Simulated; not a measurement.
# ZrRh3: convergence with smearing width

The system is ZrRh3.

```
CELL_PARAMETERS angstrom
3.92700 0.00000 0.00000
0.00000 3.92700 0.00000
0.00000 0.00000 3.92700
ATOMIC_POSITIONS crystal
Rh 0.50508 0.50457 0.99510
Rh 0.50358 0.98838 0.50636
Rh 0.99312 0.50814 0.49934
Zr 0.00044 0.99724 0.99865
```

The cell isn't the ideal one: atoms moved at random, drawn with an rms of 0.05 Å.

| Property | Result |
| --- | --- |
| Program | unnamed code |
| Task | convergence study |
| Functional | LDA |
| Potentials or basis | built-in PAW |
| Cutoff | 420 eV (not typed: the program's choice for these potentials) |
| k mesh | 5 × 5 × 5 |
| Occupations | fermi-dirac, width 0.3 eV |
| Spin | no spin polarisation |

These are the settings of the first run; the series varies smearing width, with any setting tied to it.

Hardware: 2 threads of Arm Neoverse V2, with other jobs on the host.

Problem. The values tried are 0.3 eV, 0.2 eV, 0.15 eV, 0.1 eV, 0.05 eV, 0.025 eV, 0.01 eV, 0.005 eV, loosest first. From which on does the energy stay within 1 meV/atom of the tightest run that finished?

Solution. From 0.025 eV on.

```tsv
smearing width	energy less the tightest run, at zero smearing (meV/atom)	pressure (GPa)	largest force (eV/Å)	SCF cycles	CPU time (s)	peak memory (GiB)
0.3 eV	-8.16	-6.53	0.654	6	11	0.37
0.2 eV	-5.69	-7.64	0.652	6	10	0.37
0.15 eV	-4.96	-8.05	0.654	6	10	0.36
0.1 eV	-4.14	-8.36	0.657	6	10	0.36
0.05 eV	-2.06	-8.54	0.660	7	11	0.36
0.025 eV	-0.58	-8.60	0.660	7	11	0.36
0.01 eV	-0.09	-8.65	0.662	7	11	0.36
0.005 eV	0.00	-8.67	0.666	7	11	0.36
```

Against the tightest run, the pressure stays within 0.1 GPa from 0.025 eV on; the largest force stays within 0.005 eV/Å from 0.01 eV on. Narrower smearing needs a denser k mesh, so at a fixed mesh the narrowest width isn't the most accurate. The tightest run that finished is the yardstick and may itself not be fully converged.

Caveat, for the tightest run too: the PAW data sets come from PBE, with cores solved anew for the run's functional, which leaves a small shift of forces and pressure.
